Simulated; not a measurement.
# C6H3Ga: one molecule under many settings

How do the results and run time of C6H3Ga respond when the settings are drawn wide?

The runs use an electronic-structure code, Gaussian basis; the settings change from run to run.

**1. The geometry**

The structure was relaxed beforehand with PBE0-D4 in a triple-zeta def2 set.

SMILES `C#[C][Ga]([C]#C)[C]#C`, 10 atoms, charge 0, spin multiplicity 1.

Atoms are counted from 1 here; the program's logs count them from 0.

Bond lengths: C1–C2 1.208 Å, C1–H8 1.066 Å, C2–Ga3 1.900 Å, Ga3–C4 1.900 Å, Ga3–C6 1.900 Å, C4–C5 1.208 Å, C5–H9 1.066 Å, C6–C7 1.208 Å, C7–H10 1.066 Å. Angles: C2–C1–H8 180.0°, C1–C2–Ga3 179.9°, C2–Ga3–C4 120.0°, C2–Ga3–C6 120.1°, C4–Ga3–C6 120.0°, Ga3–C4–C5 180.0°, C4–C5–H9 180.0°, Ga3–C6–C7 179.9°, C6–C7–H10 180.0°.

**2. wB97M-V/def2-SVPD**

Options: high accuracy.

Contents of in.yaml:

```yaml
crystal:
  periodic: [false, false, false]
  atoms:
    - {symbol: C, position_ang: [1.350640, -2.731834, 0.613950]}
    - {symbol: C, position_ang: [0.827153, -1.670184, 0.374480]}
    - {symbol: Ga, position_ang: [0.001355, -0.000763, -0.000973]}
    - {symbol: C, position_ang: [-1.751681, 0.356383, 0.638754]}
    - {symbol: C, position_ang: [-2.865764, 0.583925, 1.045593]}
    - {symbol: C, position_ang: [0.927160, 1.312249, -1.015257]}
    - {symbol: C, position_ang: [1.514557, 2.148219, -1.659154]}
    - {symbol: H, position_ang: [1.812871, -3.669333, 0.825455]}
    - {symbol: H, position_ang: [-3.849538, 0.784880, 1.404882]}
    - {symbol: H, position_ang: [2.033239, 2.886457, -2.227721]}
basis:
  gaussian: {orbitals: def2-SVPD}
hamiltonian: {xc: {name: wB97M-V}}
accuracy: high
output: {forces: true}
```

Command:

```console
$ dft run in.yaml --threads 4 --pin off --events-out ev --progress --plain --max-ram 10444MiB
```

What it wrote:

```text
Functional definition: wB97M-V
  name "wB97M-V"
  cite "Mardirossian & Head-Gordon, J. Chem. Phys. 144, 214110 (2016) doi:10.1063/1.4952647"
  cite "Becke, J. Chem. Phys. 107, 8554 (1997) doi:10.1063/1.475007"
  cite "Vydrov & Van Voorhis, J. Chem. Phys. 133, 244103 (2010) doi:10.1063/1.3521275"
  # Of w^i u^j: cxij and so on, Table III.
  parameter omega = 0.3/bohr
  parameter cx = 0.15
  parameter cx01 = 1.007
  parameter cx10 = 0.259
  parameter css00 = 0.443
  parameter css04 = -1.437
  parameter css10 = -4.535
  parameter css20 = -3.390
  parameter css43 = 4.278
  parameter cos00 = 1.000
  parameter cos10 = 1.358
  parameter cos20 = 2.924
  parameter cos21 = -8.812
  parameter cos60 = -1.390
  parameter cos61 = 9.142
  parameter b = 6.0
  parameter c = 0.01
  gx(w, u) = 1 - cx + cx01*u + cx10*w
  gss(w, u) = css00 + css04*u^4 + css10*w + css20*w^2 + css43*w^4*u^3
  gos(w, u) = cos00 + cos10*w + (cos20 + cos21*u)*w^2 + (cos60 + cos61*u)*w^6
  exchange = spin_sum(e_x_unif_sr(omega)*gx(b97_w, b97_u_x)) + cx*exact_x_sr(omega) + exact_x_lr(omega)
  correlation = spin_sum(e_c_pw_mod_same_spin*gss(b97_w, b97_u_same))
      + integral(e_c_pw_mod_opposite_spin*gos(b97_w_opposite, b97_u_opposite)) + vv10(b, c)
3436 factors; integrals over basis functions are off by at most 6.2e-9 eV
689 factors; integrals over basis functions are off by at most 1.4e-9 eV
mean field evaluation 1: about -58620.6913 eV, gradient 5.2e1 eV
mean field evaluation 2: about -58624.1314 eV, gradient 4.1e1 eV
mean field evaluation 4: about -58627.1232 eV, gradient 1.3e0 eV
mean field evaluation 8: about -58627.2714 eV, gradient 2.8e-2 eV
mean field evaluation 16: about -58627.2714 eV, gradient 2.7e-5 eV
mean field -58627.27144511 eV, -2154.5124866161 hartree, gradient 2.0e-8 eV, S^2 0.000000; 0 other end points of the search recorded, 0 dependent functions left out
the calculation of the forces begins
reference -58627.27145281 eV, -2154.5124868990 hartree; 35, 35 occupied and 147, 147 virtual orbitals, 3436 factors
Total energy: -58627.27145281 eV, -2154.5124868990 hartree
Atom 0 at     1.350640    -2.731834     0.613950 Å, force     0.280345    -0.567982     0.128044 eV/Å
Atom 1 at     0.827153    -1.670184     0.374480 Å, force    -0.358190     0.726293    -0.164077 eV/Å
Atom 2 at     0.001355    -0.000763    -0.000973 Å, force    -0.000092     0.000085    -0.000014 eV/Å
Atom 3 at    -1.751681     0.356383     0.638754 Å, force     0.762237    -0.155581    -0.278234 eV/Å
Atom 4 at    -2.865764     0.583925     1.045593 Å, force    -0.596805     0.121824     0.217944 eV/Å
Atom 5 at     0.927160     1.312249    -1.015257 Å, force    -0.401501    -0.571981     0.440883 eV/Å
Atom 6 at     1.514557     2.148219    -1.659154 Å, force     0.314538     0.447142    -0.344742 eV/Å
Atom 7 at     1.812871    -3.669333     0.825455 Å, force     0.132123    -0.267186     0.060093 eV/Å
Atom 8 at    -3.849538     0.784880     1.404882 Å, force    -0.280778     0.057196     0.102433 eV/Å
Atom 9 at     2.033239     2.886457    -2.227721 Å, force     0.148124     0.210191    -0.162329 eV/Å
Dipole moment:    -0.000225     0.000194     0.000283 e Å
```

It took 24 s on 4 threads of Intel Xeon 6975P-C, shared host; peak memory 1.7 GiB.

Largest force 0.826 eV/Å, dipole 0.00 D.

**3. wPBEh/def2-SVPD**

Options: atoms shaken by 0.08 Å, the search for lower states set to off.

Contents of in.yaml:

```yaml
crystal:
  periodic: [false, false, false]
  atoms:
    - {symbol: C, position_ang: [1.420779, -2.762718, 0.648529]}
    - {symbol: C, position_ang: [0.802567, -1.690361, 0.581866]}
    - {symbol: Ga, position_ang: [-0.046040, -0.002155, -0.013540]}
    - {symbol: C, position_ang: [-1.825742, 0.393049, 0.634230]}
    - {symbol: C, position_ang: [-2.889570, 0.473870, 1.027377]}
    - {symbol: C, position_ang: [0.871411, 1.334042, -0.929509]}
    - {symbol: C, position_ang: [1.427893, 2.163890, -1.624956]}
    - {symbol: H, position_ang: [1.770408, -3.791224, 0.903112]}
    - {symbol: H, position_ang: [-3.726618, 0.769925, 1.466542]}
    - {symbol: H, position_ang: [1.927163, 2.962150, -2.169884]}
basis:
  gaussian: {orbitals: def2-SVPD}
hamiltonian: {xc: {name: wPBEh}}
scf: {lower_state_search: off}
output: {forces: true}
```

Same command.

What it wrote:

```text
Functional definition: wPBEh
  name "wPBEh"
  cite "Heyd, Scuseria & Ernzerhof, J. Chem. Phys. 118, 8207 (2003) doi:10.1063/1.1564060"
  cite "Krukau, Vydrov, Izmaylov & Scuseria, J. Chem. Phys. 125, 224106 (2006) doi:10.1063/1.2404663"
  cite "Heyd & Scuseria, J. Chem. Phys. 120, 7274 (2004) doi:10.1063/1.1668634"
  cite "Ernzerhof & Perdew, J. Chem. Phys. 109, 3313 (1998) doi:10.1063/1.476928"
  cite "Perdew, Burke & Ernzerhof, Phys. Rev. Lett. 77, 3865 (1996) doi:10.1103/PhysRevLett.77.3865"
  parent pbe
  parameter a = 0.25
  parameter omega = 0.11/bohr
  exchange = wpbe_x - a*pbe_x_sr(omega) + a*exact_x_sr(omega)
  correlation = pbe_c
these checks for a lower state are left out or cut short: stability, starts, cluster_reference, orbital_swaps, neighbouring_geometries, increment
1820 factors; integrals over basis functions are off by at most 7.7e-4 eV
172 factors; integrals over basis functions are off by at most 4.7e-7 eV
mean field evaluation 1: about -58604.3366 eV, gradient 7.1e1 eV
mean field evaluation 2: about -58594.0459 eV, gradient 9.6e1 eV
mean field evaluation 4: about -58616.5587 eV, gradient 1.3e1 eV
mean field evaluation 8: about -58617.0788 eV, gradient 7.2e-1 eV
mean field evaluation 16: about -58617.0801 eV, gradient 1.5e-4 eV
mean field -58617.08008077 eV, -2154.1379608843 hartree, gradient 1.2e-6 eV, S^2 0.000000; 0 other end points of the search recorded, 0 dependent functions left out
the calculation of the forces begins
reference -58617.08013963 eV, -2154.1379630475 hartree; 35, 35 occupied and 147, 147 virtual orbitals, 1820 factors
Total energy: -58617.08013963 eV, -2154.1379630475 hartree
Atom 0 at     1.420779    -2.762718     0.648529 Å, force    -0.831708     0.045986     0.669922 eV/Å
Atom 1 at     0.802567    -1.690361     0.581866 Å, force     0.520302    -0.365823    -0.808837 eV/Å
Atom 2 at    -0.046040    -0.002155    -0.013540 Å, force    -0.332039    -1.092159     1.391263 eV/Å
Atom 3 at    -1.825742     0.393049     0.634230 Å, force    10.385649    -1.592537    -4.177430 eV/Å
Atom 4 at    -2.889570     0.473870     1.027377 Å, force    -6.174166     0.478023     2.277705 eV/Å
Atom 5 at     0.871411     1.334042    -0.929509 Å, force     0.352093     0.161808    -0.585922 eV/Å
Atom 6 at     1.427893     2.163890    -1.624956 Å, force     0.330225     0.644153    -0.123761 eV/Å
Atom 7 at     1.770408    -3.791224     0.903112 Å, force    -0.194480     1.316234    -0.466461 eV/Å
Atom 8 at    -3.726618     0.769925     1.466542 Å, force    -3.833863     0.819110     1.672115 eV/Å
Atom 9 at     1.927163     2.962150    -2.169884 Å, force    -0.222013    -0.414793     0.151405 eV/Å
Dipole moment:     0.026386     0.056328    -0.112758 e Å
Checks for a lower state left out: stability, starts, cluster_reference, orbital_swaps, neighbouring_geometries, increment
```

Wall time 2.2 s (4 threads of Intel Xeon 6975P-C, shared host).

Largest force 11.307 eV/Å, dipole 0.62 D.

**4. PBE0/pcseg-2**

Contents of in.yaml:

```yaml
crystal:
  periodic: [false, false, false]
  atoms:
    - {symbol: C, position_ang: [1.350640, -2.731834, 0.613950]}
    - {symbol: C, position_ang: [0.827153, -1.670184, 0.374480]}
    - {symbol: Ga, position_ang: [0.001355, -0.000763, -0.000973]}
    - {symbol: C, position_ang: [-1.751681, 0.356383, 0.638754]}
    - {symbol: C, position_ang: [-2.865764, 0.583925, 1.045593]}
    - {symbol: C, position_ang: [0.927160, 1.312249, -1.015257]}
    - {symbol: C, position_ang: [1.514557, 2.148219, -1.659154]}
    - {symbol: H, position_ang: [1.812871, -3.669333, 0.825455]}
    - {symbol: H, position_ang: [-3.849538, 0.784880, 1.404882]}
    - {symbol: H, position_ang: [2.033239, 2.886457, -2.227721]}
basis:
  gaussian: {orbitals: pcseg-2}
hamiltonian: {xc: {name: PBE0}}
```

Launched as before.

What it wrote:

```text
Functional definition: PBE0
  name "PBE0"
  cite "Adamo & Barone, J. Chem. Phys. 110, 6158 (1999) doi:10.1063/1.478522"
  cite "Perdew, Burke & Ernzerhof, Phys. Rev. Lett. 77, 3865 (1996) doi:10.1103/PhysRevLett.77.3865"
  parent pbe
  parameter a = 0.25
  parameter kappa = 0.804
  parameter beta = 0.06672455060314922
  exchange = (1 - a)*pbe_x(kappa = kappa, mu = beta*pi^2/3) + a*exact_x
  correlation = pbe_c(beta = beta)
1520 factors; their error is unknown
mean field evaluation 1: about -58616.8975 eV, gradient 8.0e1 eV
mean field evaluation 2: about -58611.0919 eV, gradient 9.1e1 eV
mean field evaluation 4: about -58631.1205 eV, gradient 1.3e1 eV
mean field evaluation 8: about -58631.5256 eV, gradient 3.0e-1 eV
mean field evaluation 16: about -58631.7846 eV, gradient 8.4e-5 eV
mean field -58631.78456656 eV, -2154.6783407701 hartree, gradient 8.4e-5 eV, S^2 0.000000; 0 other end points of the search recorded, 0 dependent functions left out
reference -58631.78460764 eV, -2154.6783422796 hartree; 35, 35 occupied and 230, 230 virtual orbitals, 1520 factors
Total energy: -58631.78460764 eV, -2154.6783422796 hartree
```

Wall time 1.8 s (4 threads of Intel Xeon 6975P-C, shared host).

**5. rPW86-PBE/aug-cc-pVDZ**

Set apart from the defaults: atoms shaken by 0.15 Å, D4 dispersion.

Contents of in.yaml:

```yaml
crystal:
  periodic: [false, false, false]
  atoms:
    - {symbol: C, position_ang: [1.386501, -2.818589, 0.377191]}
    - {symbol: C, position_ang: [0.864949, -1.800393, 0.473821]}
    - {symbol: Ga, position_ang: [0.055779, -0.084137, -0.032673]}
    - {symbol: C, position_ang: [-1.803488, 0.243188, 0.647481]}
    - {symbol: C, position_ang: [-2.998160, 0.643741, 0.933827]}
    - {symbol: C, position_ang: [1.009499, 1.311445, -1.115266]}
    - {symbol: C, position_ang: [1.589448, 2.036958, -1.594436]}
    - {symbol: H, position_ang: [2.004575, -3.694798, 0.708000]}
    - {symbol: H, position_ang: [-3.648572, 0.748052, 1.249510]}
    - {symbol: H, position_ang: [1.926137, 2.819776, -2.158811]}
basis:
  gaussian: {orbitals: aug-cc-pVDZ}
hamiltonian: {xc: {name: rPW86-PBE}, dispersion: d4}
```

Launched as before.

What it wrote:

```text
Functional definition: rPW86-PBE
  name "rPW86-PBE"
  cite "Murray, Lee & Langreth, J. Chem. Theory Comput. 5, 2754 (2009) doi:10.1021/ct900365q"
  cite "Perdew, Burke & Ernzerhof, Phys. Rev. Lett. 77, 3865 (1996) doi:10.1103/PhysRevLett.77.3865"
  parent pbe
  exchange = rpw86_x
  correlation = pbe_c
1972 factors; their error is unknown
mean field evaluation 1: about -58641.3844 eV, gradient 1.0e2 eV
mean field evaluation 2: about -58551.8858 eV, gradient 1.9e2 eV
mean field evaluation 4: about -58663.9950 eV, gradient 5.3e1 eV
mean field evaluation 8: about -58670.8907 eV, gradient 1.1e0 eV
mean field evaluation 16: about -58670.8494 eV, gradient 4.8e-3 eV
mean field -58670.84942514 eV, -2156.1139478437 hartree, gradient 6.4e-5 eV, S^2 0.000000; 0 other end points of the search recorded, 0 dependent functions left out
reference -58670.84964905 eV, -2156.1139560723 hartree; 35, 35 occupied and 166, 166 virtual orbitals, 1972 factors
Total energy: -58671.12866064 eV, -2156.1242095593 hartree
```

Wall time 3.5 s (4 threads of Intel Xeon 6975P-C, shared host).

[end of part 1 of 2]
